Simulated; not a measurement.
# C₄H₁₂F₂In₂O₂: single points with varied inputs

Aim: run C₄H₁₂F₂In₂O₂ under a spread of inputs, and see what each costs and gives.

Program: an electronic-structure code, Gaussian basis. Level of theory: the settings change from run to run. These are calculated values, not measurements.

### 1 The relaxed structure

The geometry comes from an earlier relaxation with PBE0-D4 in a triple-zeta def2 set; it is a stationary point, not always the lowest conformer. In takes a core potential in def2 sets; no spin-orbit term is included.

22 atoms, charge 0, spin multiplicity 1.

Atoms are counted from 1 here; the program's logs count them from 0.

Bond lengths: C1–O2 1.421 Å, C1–H11 1.093 Å, C1–H12 1.094 Å, C1–H13 1.094 Å, O2–In3 2.139 Å, O2–In8 2.139 Å, In3–C4 2.124 Å, In3–F5 1.961 Å, In3–O6 2.139 Å, C4–H14 1.090 Å, C4–H15 1.089 Å, C4–H16 1.090 Å, O6–C7 1.421 Å, O6–In8 2.139 Å, C7–H17 1.094 Å, C7–H18 1.093 Å, C7–H19 1.094 Å, In8–C9 2.124 Å and more. Angles: O2–C1–H11 111.6°, O2–C1–H12 109.9°, O2–C1–H13 109.9°, H11–C1–H12 108.8°, H11–C1–H13 108.8°, H12–C1–H13 107.8°, C1–O2–In3 120.0°, C1–O2–In8 120.0°, In3–O2–In8 100.4°, O2–In3–C4 118.3°, O2–In3–F5 102.0°, O2–In3–O6 79.6°, C4–In3–F5 126.2°, C4–In3–O6 118.3°, F5–In3–O6 102.0°, In3–C4–H14 109.3°, In3–C4–H15 109.8°, In3–C4–H16 109.3° and more.

Coordinates:

```xyz
22

C     0.5091    2.1549   -1.5112
O     0.3610    1.2602   -0.4176
In   -1.5715    0.4906    0.0825
C    -2.4951    1.1743    1.8689
F    -2.4221    0.3449   -1.6786
O    -0.4088   -1.3033    0.1657
C    -0.8861   -2.4886   -0.4554
In    1.5233   -0.5341   -0.3368
C     3.0671   -0.6672    1.1159
F     1.6733   -1.0106   -2.2332
H     0.2246    1.6848   -2.4562
H    -0.1154    3.0397   -1.3558
H     1.5489    2.4875   -1.5822
H    -2.5269    0.3604    2.5925
H    -3.5083    1.5111    1.6552
H    -1.9153    1.9994    2.2812
H    -1.8567   -2.7653   -0.0331
H    -0.9958   -2.3601   -1.5354
H    -0.1920   -3.3132   -0.2674
H     2.7448   -1.3217    1.9251
H     3.2716    0.3252    1.5163
H     3.9703   -1.0692    0.6594
```

### 2 wB97/def2-TZVPD

Options: atoms shaken by 0.15 Å.

Contents of in.yaml:

```yaml
crystal:
  periodic: [false, false, false]
  atoms:
    - {symbol: C, position_ang: [0.410889, 2.281259, -1.464210]}
    - {symbol: O, position_ang: [0.376639, 1.142983, -0.556549]}
    - {symbol: In, position_ang: [-1.590878, 0.382880, 0.231267]}
    - {symbol: C, position_ang: [-2.400620, 1.339075, 1.905603]}
    - {symbol: F, position_ang: [-2.332271, 0.525604, -1.707164]}
    - {symbol: O, position_ang: [-0.260951, -1.437348, 0.249206]}
    - {symbol: C, position_ang: [-0.973077, -2.764411, -0.402991]}
    - {symbol: In, position_ang: [1.789392, -0.758369, -0.463751]}
    - {symbol: C, position_ang: [2.929874, -0.931925, 1.242814]}
    - {symbol: F, position_ang: [1.470624, -1.168089, -2.266033]}
    - {symbol: H, position_ang: [-0.011664, 1.748020, -2.368966]}
    - {symbol: H, position_ang: [-0.251277, 3.137219, -1.313188]}
    - {symbol: H, position_ang: [1.658336, 2.555785, -1.369384]}
    - {symbol: H, position_ang: [-2.436464, 0.544291, 2.637650]}
    - {symbol: H, position_ang: [-3.537069, 1.640081, 2.030441]}
    - {symbol: H, position_ang: [-1.985046, 1.849342, 2.059277]}
    - {symbol: H, position_ang: [-2.064901, -2.804314, 0.206833]}
    - {symbol: H, position_ang: [-1.072178, -2.539001, -1.720781]}
    - {symbol: H, position_ang: [-0.245703, -3.280165, -0.191975]}
    - {symbol: H, position_ang: [2.655154, -1.171297, 2.033025]}
    - {symbol: H, position_ang: [3.442832, 0.296356, 1.614100]}
    - {symbol: H, position_ang: [4.106925, -0.885029, 0.783624]}
basis:
  gaussian: {orbitals: def2-TZVPD}
hamiltonian: {xc: {name: wB97}}
```

Started as:

```console
$ dft run in.yaml --threads 4 --pin off --events-out ev --progress --plain --max-ram 66560MiB --backend cuda --devices 0, --max-vram 37GiB
```

Output:

```text
Functional definition: wB97
  name "wB97"
  cite "Chai & Head-Gordon, J. Chem. Phys. 128, 084106 (2008) doi:10.1063/1.2834918"
  cite "Becke, J. Chem. Phys. 107, 8554 (1997) doi:10.1063/1.475007"
  parameter omega = 0.4/bohr
  parameter cx1 = 1.13116
  parameter cx2 = -2.74915
  parameter cx3 = 12.0900
  parameter cx4 = -5.71642
  parameter css1 = -2.55352
  parameter css2 = 11.8926
  parameter css3 = -26.9452
  parameter css4 = 17.0927
  parameter cos1 = 3.99051
  parameter cos2 = -17.0066
  parameter cos3 = 1.07292
  parameter cos4 = 8.88211
  # The coefficients of nought are those of the uniform gas.
  exchange = spin_sum(e_x_unif_sr(omega)*poly(b97_u_x, 1, cx1, cx2, cx3, cx4)) + exact_x_lr(omega)
  correlation = spin_sum(e_c_pw_same_spin*poly(b97_u_same, 1, css1, css2, css3, css4))
      + integral(e_c_pw_opposite_spin*poly(b97_u_opposite, 1, cos1, cos2, cos3, cos4))
2932 factors; their error is unknown
1333 factors; integrals over basis functions are off by at most 1.9e-5 eV
mean field evaluation 1: about -24195.4026 eV, gradient 1.0e2 eV
mean field evaluation 2: about -24190.7524 eV, gradient 1.2e2 eV
mean field evaluation 4: about -24213.7309 eV, gradient 5.0e0 eV
mean field evaluation 8: about -24213.7699 eV, gradient 3.7e-1 eV
mean field evaluation 16: about -24213.7057 eV, gradient 1.6e-3 eV
mean field -24213.70573323 eV, -889.8372730570 hartree, gradient 1.9e-5 eV, S^2 0.000000; 0 other end points of the search recorded, 0 dependent functions left out
reference -24213.70570788 eV, -889.8372721252 hartree; 56, 56 occupied and 472, 472 virtual orbitals, 2932 factors
Total energy: -24213.70570788 eV, -889.8372721252 hartree
```

Wall time 16 s (1 × H100 (card shared with other runs) with 4 threads of AMD EPYC 7R13, shared host); peak host memory 1.3 GiB.

### 3 rPW86-PBE/x2c-TZVPPall

This run has unrestricted orbitals, atoms shaken by 0.15 Å, a grid of angular degree 23, D3(BJ) with three-body dispersion.

Contents of in.yaml:

```yaml
crystal:
  periodic: [false, false, false]
  atoms:
    - {symbol: C, position_ang: [0.629589, 2.131710, -1.460097]}
    - {symbol: O, position_ang: [0.295996, 1.174835, -0.413072]}
    - {symbol: In, position_ang: [-1.784848, 0.562745, 0.191777]}
    - {symbol: C, position_ang: [-2.658971, 0.943811, 2.225442]}
    - {symbol: F, position_ang: [-2.620373, 0.205769, -1.618107]}
    - {symbol: O, position_ang: [-0.335227, -1.293064, 0.031801]}
    - {symbol: C, position_ang: [-0.805291, -2.635127, -0.364288]}
    - {symbol: In, position_ang: [1.658302, -0.349291, -0.275361]}
    - {symbol: C, position_ang: [3.356534, -0.676538, 1.393905]}
    - {symbol: F, position_ang: [1.360833, -0.847090, -2.093921]}
    - {symbol: H, position_ang: [0.241763, 1.424370, -2.541790]}
    - {symbol: H, position_ang: [-0.130495, 3.102158, -1.369287]}
    - {symbol: H, position_ang: [1.529092, 2.587881, -1.656662]}
    - {symbol: H, position_ang: [-2.593606, 0.142134, 2.782000]}
    - {symbol: H, position_ang: [-3.456888, 1.456569, 1.544845]}
    - {symbol: H, position_ang: [-2.228240, 1.818785, 2.434680]}
    - {symbol: H, position_ang: [-2.104054, -2.839005, -0.154292]}
    - {symbol: H, position_ang: [-1.102154, -2.505943, -1.566277]}
    - {symbol: H, position_ang: [-0.184927, -3.365707, -0.458124]}
    - {symbol: H, position_ang: [2.864993, -1.270239, 2.000039]}
    - {symbol: H, position_ang: [3.291448, 0.210269, 1.467770]}
    - {symbol: H, position_ang: [3.891469, -1.185402, 0.685260]}
basis:
  gaussian: {orbitals: x2c-TZVPPall, final_grid: {core_spheres: 8, valence_spheres: 7, degree: 23}}
magnetization: {spin_polarized: true, initial_magnetization: 0}
hamiltonian: {xc: {name: rPW86-PBE}, dispersion: d3bjatm}
output: {forces: true}
```

Same command.

Output:

```text
Functional definition: rPW86-PBE
  name "rPW86-PBE"
  cite "Murray, Lee & Langreth, J. Chem. Theory Comput. 5, 2754 (2009) doi:10.1021/ct900365q"
  cite "Perdew, Burke & Ernzerhof, Phys. Rev. Lett. 77, 3865 (1996) doi:10.1103/PhysRevLett.77.3865"
  parent pbe
  exchange = rpw86_x
  correlation = pbe_c
3148 factors; their error is unknown
mean field evaluation 1: about -334002.1604 eV, gradient 1.1e2 eV
mean field evaluation 2: about -333798.5973 eV, gradient 2.3e2 eV
mean field evaluation 4: about -334050.3595 eV, gradient 2.4e1 eV
mean field evaluation 8: about -334053.1950 eV, gradient 7.1e-1 eV
mean field evaluation 16: about -334053.1504 eV, gradient 1.9e-2 eV
mean field -334053.15040839 eV, -12276.2268481503 hartree, gradient 3.8e-5 eV, S^2 0.000000; 0 other end points of the search recorded, 0 dependent functions left out
the calculation of the forces begins
reference -334053.15057244 eV, -12276.2268541793 hartree; 84, 84 occupied and 452, 452 virtual orbitals, 3148 factors
Total energy: -334053.68473014 eV, -12276.2464841125 hartree
Relativity: scalar
Atom 0 at     0.629589     2.131710    -1.460097 Å, force    -7.382686    -1.129777    -2.934286 eV/Å
Atom 1 at     0.295996     1.174835    -0.413072 Å, force     0.505071     2.721498     0.334602 eV/Å
Atom 2 at    -1.784848     0.562745     0.191777 Å, force     1.585148    -1.828375    -0.670626 eV/Å
Atom 3 at    -2.658971     0.943811     2.225442 Å, force    -2.108030     3.493797    -7.068507 eV/Å
Atom 4 at    -2.620373     0.205769    -1.618107 Å, force     0.012209     0.364578     0.536058 eV/Å
Atom 5 at    -0.335227    -1.293064     0.031801 Å, force    -0.911644    -1.448139     1.098558 eV/Å
Atom 6 at    -0.805291    -2.635127    -0.364288 Å, force    -8.503845     6.796617    -3.873758 eV/Å
Atom 7 at     1.658302    -0.349291    -0.275361 Å, force     0.389148    -1.612688     2.407740 eV/Å
Atom 8 at     3.356534    -0.676538     1.393905 Å, force    -0.620881    -7.764863    -4.290056 eV/Å
Atom 9 at     1.360833    -0.847090    -2.093921 Å, force     0.415015    -0.551948    -2.357976 eV/Å
Atom 10 at     0.241763     1.424370    -2.541790 Å, force     1.331721     2.555325     2.614487 eV/Å
Atom 11 at    -0.130495     3.102158    -1.369287 Å, force     1.561599    -2.311646    -0.269102 eV/Å
Atom 12 at     1.529092     2.587881    -1.656662 Å, force     2.879207     0.215384     0.426694 eV/Å
Atom 13 at    -2.593606     0.142134     2.782000 Å, force    -0.495805    -3.949996     2.694263 eV/Å
Atom 14 at    -3.456888     1.456569     1.544845 Å, force    -0.461741    -1.957072     2.085200 eV/Å
Atom 15 at    -2.228240     1.818785     2.434680 Å, force     2.535041     2.938709     1.943106 eV/Å
Atom 16 at    -2.104054    -2.839005    -0.154292 Å, force     3.880460     0.135427     0.594220 eV/Å
Atom 17 at    -1.102154    -2.505943    -1.566277 Å, force     0.940925    -0.195634     2.210088 eV/Å
Atom 18 at    -0.184927    -3.365707    -0.458124 Å, force     4.006519    -4.675187     0.809966 eV/Å
Atom 19 at     2.864993    -1.270239     2.000039 Å, force    -2.310965    -2.725152     3.353663 eV/Å
Atom 20 at     3.291448     0.210269     1.467770 Å, force     0.486936    11.720760     1.682168 eV/Å
Atom 21 at     3.891469    -1.185402     0.685260 Å, force     2.266599    -0.791617    -1.326500 eV/Å
Dipole moment:     0.276333     0.580984     1.055014 e Å
```

It took 23 s on 1 × H100 (card shared with other runs) with 4 threads of AMD EPYC 7R13, shared host; peak host memory 1.2 GiB.

Largest force 11.851 eV/Å, dipole 5.94 D, ⟨S²⟩ 0.000.

### 4 PBEsol/def2-SVPD

Options: multiplicity 3, coordinates scaled by 1.05, a point charge of 0.50 e beside it.

Contents of in.yaml:

```yaml
crystal:
  periodic: [false, false, false]
  atoms:
    - {symbol: C, position_ang: [0.534517, 2.262603, -1.586761]}
    - {symbol: O, position_ang: [0.379016, 1.323225, -0.438433]}
    - {symbol: In, position_ang: [-1.650120, 0.515173, 0.086655]}
    - {symbol: C, position_ang: [-2.619883, 1.233033, 1.962321]}
    - {symbol: F, position_ang: [-2.543192, 0.362171, -1.762508]}
    - {symbol: O, position_ang: [-0.429227, -1.368455, 0.173989]}
    - {symbol: C, position_ang: [-0.930364, -2.612981, -0.478165]}
    - {symbol: In, position_ang: [1.599467, -0.560768, -0.353657]}
    - {symbol: C, position_ang: [3.220455, -0.700562, 1.171734]}
    - {symbol: F, position_ang: [1.756977, -1.061143, -2.344858]}
    - {symbol: H, position_ang: [0.235852, 1.769061, -2.579023]}
    - {symbol: H, position_ang: [-0.121159, 3.191669, -1.423584]}
    - {symbol: H, position_ang: [1.626384, 2.611875, -1.661270]}
    - {symbol: H, position_ang: [-2.653239, 0.378448, 2.722175]}
    - {symbol: H, position_ang: [-3.683765, 1.586678, 1.737911]}
    - {symbol: H, position_ang: [-2.011089, 2.099415, 2.395286]}
    - {symbol: H, position_ang: [-1.949548, -2.903568, -0.034714]}
    - {symbol: H, position_ang: [-1.045547, -2.478106, -1.612190]}
    - {symbol: H, position_ang: [-0.201606, -3.478842, -0.280814]}
    - {symbol: H, position_ang: [2.882034, -1.387836, 2.021364]}
    - {symbol: H, position_ang: [3.435225, 0.341505, 1.592142]}
    - {symbol: H, position_ang: [4.168803, -1.122617, 0.692401]}
basis:
  gaussian: {orbitals: def2-SVPD, point_charges: [{charge: 0.50, position_ang: [6.683, -0.706, -0.109]}]}
magnetization: {spin_polarized: true, initial_magnetization: 2}
hamiltonian: {xc: {name: PBEsol}}
```

The command is unchanged.

Output:

```text
Functional definition: PBEsol
  name "PBEsol"
  cite "Perdew et al., Phys. Rev. Lett. 100, 136406 (2008) doi:10.1103/PhysRevLett.100.136406"
  cite "Perdew, Burke & Ernzerhof, Phys. Rev. Lett. 77, 3865 (1996) doi:10.1103/PhysRevLett.77.3865"
  parent pbesol
  exchange = pbesol_x
  correlation = pbesol_c
2890 factors; their error is unknown
mean field evaluation 1: about -24101.8387 eV, gradient 8.2e1 eV
mean field evaluation 2: about -23723.6553 eV, gradient 2.6e2 eV
mean field evaluation 4: about -24121.3278 eV, gradient 5.1e1 eV
mean field evaluation 8: about -24130.3143 eV, gradient 2.0e1 eV
mean field evaluation 16: about -24132.5124 eV, gradient 3.2e-1 eV
mean field evaluation 32: about -24132.4260 eV, gradient 4.0e0 eV
mean field evaluation 64: about -24132.3938 eV, gradient 4.4e0 eV
mean field evaluation 96: about -24131.7196 eV, gradient 5.2e-1 eV
mean field evaluation 128: about -24132.4252 eV, gradient 4.0e0 eV
mean field evaluation 160: about -24132.4911 eV, gradient 2.5e0 eV
mean field evaluation 192: about -24130.7026 eV, gradient 1.5e0 eV
mean field evaluation 224: about -24132.5000 eV, gradient 3.5e-1 eV
mean field -24132.53201918 eV, -886.8541940872 hartree, gradient 9.2e-6 eV, S^2 2.003393; 20 other end points of the search recorded, 0 dependent functions left out
reference -24132.53213209 eV, -886.8541982367 hartree; 57, 55 occupied and 275, 277 virtual orbitals, 2890 factors
Total energy: -24132.53213209 eV, -886.8541982367 hartree
```

Run time: 54 s. Hardware: 1 × H100 (card shared with other runs) with 4 threads of AMD EPYC 7R13, shared host; peak host memory 1.1 GiB.

⟨S²⟩ 2.003.

[end of part 1 of 2]
